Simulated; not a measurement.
# ZrOs3: a relaxation, part 2 of 2

The task: find the equilibrium cell of ZrOs3.

DFT PBEsol, scalar-relativistic, plane waves, PAW.

### Step 4. Full relaxation

input.yaml

```yaml
crystal:
  lattice:
    - [3.9434977229, 0.0, 0.0]
    - [0.0, 3.9434977229, 0.0]
    - [0.0, 0.0, 3.9434977229]
  atoms:
    - { symbol: Zr, position: [0.0, 0.0, 0.0] }
    - { symbol: Os, position: [0.5, 0.5, 0.0] }
    - { symbol: Os, position: [0.5, 0.0, 0.5] }
    - { symbol: Os, position: [0.0, 0.5, 0.5] }
basis:
  ecutwfc: 420
kpoints:
  mp_grid: { grid: [10, 10, 10] }
hamiltonian:
  xc: pbesol
scf:
  occupations: { method: gaussian, width: 0.1 }
output:
  forces: true
  stress: true
  eigenvalues: true
relax:
  adjacent_minimum: "off"
  f_tol: 0.005
  max_steps: 80
  cell: { stress_tol: 0.05 }
```

Log, cut to the lines that bear on the results:

```text
Warning: RAYON_NUM_THREADS=1 ignored (pool sized by the plan → 1); use --threads N
[...]
Pseudopotentials: kind: paw
Pseudopotential: Zr, paw, valence charge 12, recommended cutoff 420 eV (normal), Zr.paw
Pseudopotential: Os, paw, valence charge 16, recommended cutoff 420 eV (normal), Os.paw
Functional definition: PBEsol
[...]
Crystal: 4 atoms, lattice volume = 61.326 Å³
Basis set: ecut = 420 eV, 1213 PW (Γ), exchange–correlation on 54×54×54 points (8 copies of the dense FFT grid, shifted against one another)
Bands: 36, of which v1, the nominal top of the filled ones, is band 30 counted from 1 (29 counted from 0)
Symmetry: 48 space group operations
Space group: Pm-3m (ITA 221), of the structure as read, at distance tolerance 3.9e-5 Å
k-points: 56 of 1000
[...]
SCF iter   1: F=—  HF=-37881.840282 eV  |F-HF|=—  |Δ(HF+E_count)|=         —  Δρ=6.50e-3  dr2=2.54e-2  ethr=1.77e-3  ⟨swp⟩=4.9  Hψ=6531  notcnv=0
[...]
--- Stress (GPa, compression-positive) ---
       -0.000537      -0.000000       0.000000
       -0.000000      -0.000537       0.000000
        0.000000       0.000000      -0.000537
  P = ⅓ Tr σ = -0.0005 GPa (-0.005 kbar)
--- Band table (eV; the first three rows and the last of 56) ---
[...]
--- Relaxed structure (3 steps of the walk, 2 accepted, 1 SCFs on fresh bases) ---
  F+E_penalty+E_count = -37881.83769585 eV   max|allowed force component| = 3.865e-29 eV/Å   (the final SCF, on the basis selected at the relaxed cell)
  cell:  # Å, volume = 61.3705 Å³
    - [3.9444511191864637, -1.2839532962581572e-34, 0.0]
    - [-1.2839532962581572e-34, 3.9444511191864637, 0.0]
    - [0.0, 0.0, 3.9444511191864637]
  atoms:
    - { symbol: Zr, position: [-2.8823989660430516e-47, 4.6268756916668e-49, 1.6194064920833798e-48] }
    - { symbol: Os, position: [0.49999999999999994, 0.49999999999999994, -1.1567189229166999e-48] }
    - { symbol: Os, position: [0.49999999999999994, -2.3146142389398414e-48, 0.49999999999999994] }
    - { symbol: Os, position: [7.884655894771977e-49, 0.49999999999999994, 0.49999999999999994] }
```

It took 45 s on 1 thread of an Arm CPU, shared host; peak memory 0.4 GiB.

Relaxation path:

```csv
step,energy from step 1 (eV/cell),largest force component (eV/Å),pressure (GPa),volume (Å³)
1,0.0000,0.0000,0.22,61.33
2,0.0002,0.0000,-0.53,61.48
3,0.0000,0.0000,0.00,61.37
4,0.0000,0.0000,0.00,61.37
```

Step 1 is the start. Step 4 repeats the geometry before it on a plane-wave basis chosen anew for that cell, so its energy need not be comparable with the rows above.

|  | before | after | change |
| --- | --- | --- | --- |
| a (Å) | 3.943 | 3.944 | 0.0 % |
| b (Å) | 3.943 | 3.944 | 0.0 % |
| c (Å) | 3.943 | 3.944 | 0.0 % |
| volume (Å³/atom) | 15.33 | 15.34 | +0.1 % |
| shortest distance (Å) | 2.788 | 2.789 | 0.0 % |
| space group (0.01 Å) | Pm-3m | Pm-3m | same |

The run keeps the 48 symmetry operations of the start, so it could not have lowered the symmetry.

### Step 5. Outcome

This closing draws on all 2 parts. Changes of volume or cell count from the first structure of part 1.

```
                                                               quantity                                                                      value
                                                           relaxed cell  a = 3.944 Å, b = 3.944 Å, c = 3.944 Å, α = 90.00°, β = 90.00°, γ = 90.00°
                                                   space group (0.01 Å)                                                            Pm-3m (No. 221)
                                                                 volume                                                              15.34 Å³/atom
formation energy (elements from runs with the same settings, not shown)                                                              -0.00 eV/atom
                                                        gap on the mesh                                                               none (metal)
```

What this shows: The relaxed volume is 3.9 % smaller than at the start. Spin-orbit coupling is left out for Os.
